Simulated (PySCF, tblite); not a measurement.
**1,2,4,5-tetrafluorobenzene (C6H2F4): infrared bands and NMR shifts**

What infrared bands and NMR shifts should 1,2,4,5-tetrafluorobenzene (C6H2F4) (`Fc1cc(F)c(F)cc1F`) show?

The runs use tblite 0.8.0 and PySCF 2.14.0, with density-fitted response routines of our own; the level of theory stands in each step. All values are computed, except where a source is named. Atoms count from 0, in the outputs and in this text.

## (1) The molecule as given

12 atoms, charge 0, multiplicity 1; geometry from: GFN2-xTB.

Bonds of the start (Å): F0–C1 1.34, C1–C2 1.38, C2–C3 1.38, C3–F4 1.34, C3–C5 1.39, C5–F6 1.34, C5–C7 1.38, C7–C8 1.38, C8–F9 1.34, C8–C1 1.39, C2–H10 1.08, C7–H11 1.08.

## (2) Vibrational analysis with GFN2-xTB

The job: settings as JSON, then the geometry in Å.

```
{"job": {"kind": "ir", "xc": "GFN2-xTB", "basis": "xTB"}, "charge": 0, "multiplicity": 1}
F      1.142319     2.466565     0.050472
C      0.581764     1.253228     0.024697
C     -0.797797     1.144538     0.016322
C     -1.377430    -0.111688    -0.011022
F     -2.709998    -0.217140    -0.017499
C     -0.581619    -1.253343    -0.030922
F     -1.142503    -2.466486    -0.059280
C      0.798015    -1.144797    -0.020822
C      1.377623     0.111504     0.007366
F      2.710239     0.217089     0.018320
H     -1.413630     2.028860     0.030865
H      1.414215    -2.029014    -0.034524
```

**Question.** This job is followed by: GIAO PBE0/pcSseg-1 NMR shielding, non-relativistic, gas phase. What will the session give for the following? strongest single infrared mode (GFN2-xTB); zero-point energy (GFN2-xTB); 13C shifts against TMS (PBE0/pcSseg-1, means over atoms taken as alike); 1H shifts against TMS (PBE0/pcSseg-1, means over atoms taken as alike); 19F shifts against CFCl3 (PBE0/pcSseg-1, means over atoms taken as alike).

**Answer**, as computed:

```
                                                                 quantity                    value
                                strongest single infrared mode (GFN2-xTB)    1501 cm⁻¹, 492 km/mol
                                             zero-point energy (GFN2-xTB)            40.9 kcal/mol
  13C shifts against TMS (PBE0/pcSseg-1, means over atoms taken as alike)         155.7, 114.3 ppm
   1H shifts against TMS (PBE0/pcSseg-1, means over atoms taken as alike)                 7.36 ppm
19F shifts against CFCl3 (PBE0/pcSseg-1, means over atoms taken as alike)               -145.9 ppm
                                 measured, and computed on the same scale  F0 δ -139.7, -145.9 ppm
```

No mode is imaginary among the 30: a minimum at this level. The strongest single mode, at 1501 cm⁻¹, has its largest shares on C8, C3, C5 and C1 (the list is cut at 4 atoms). Unscaled tight-binding wavenumbers are off by several per cent, some by more. Its intensities can rank the bands wrongly. At PBE0/pcSseg-1: The largest span, 168 ppm, is at F0, F4, F6, F9, where the paramagnetic term is -157 ppm. The one measured 19F shift is missed by -6.2 ppm (computed less measured, unscaled). Vibration, temperature and solvent are missing from the calculation, and it holds one conformer, so part of the miss against the measured shifts is not the functional's. NICS(1)zz of -26 ppm above the planar ring from C1 marks a diatropic (aromatic) ring current.

**Sources of the measured values.**

G. Saielli, R. Bini, A. Bagno, Computational 19F NMR. 2. Organic compounds, RSC Adv. 2014, ESI (exp. from Berger-Braun-Kalinowski 1994 and Everett 1995) reports: 19F shift of F0, F4, F6, F9 against CFCl3 (phase not stated) -139.7 ppm.

Cost: one of the runs behind this, the PBE0/pcSseg-1 NMR shielding run (12 atoms in its input), needed 22 s on one thread (processor not recorded).
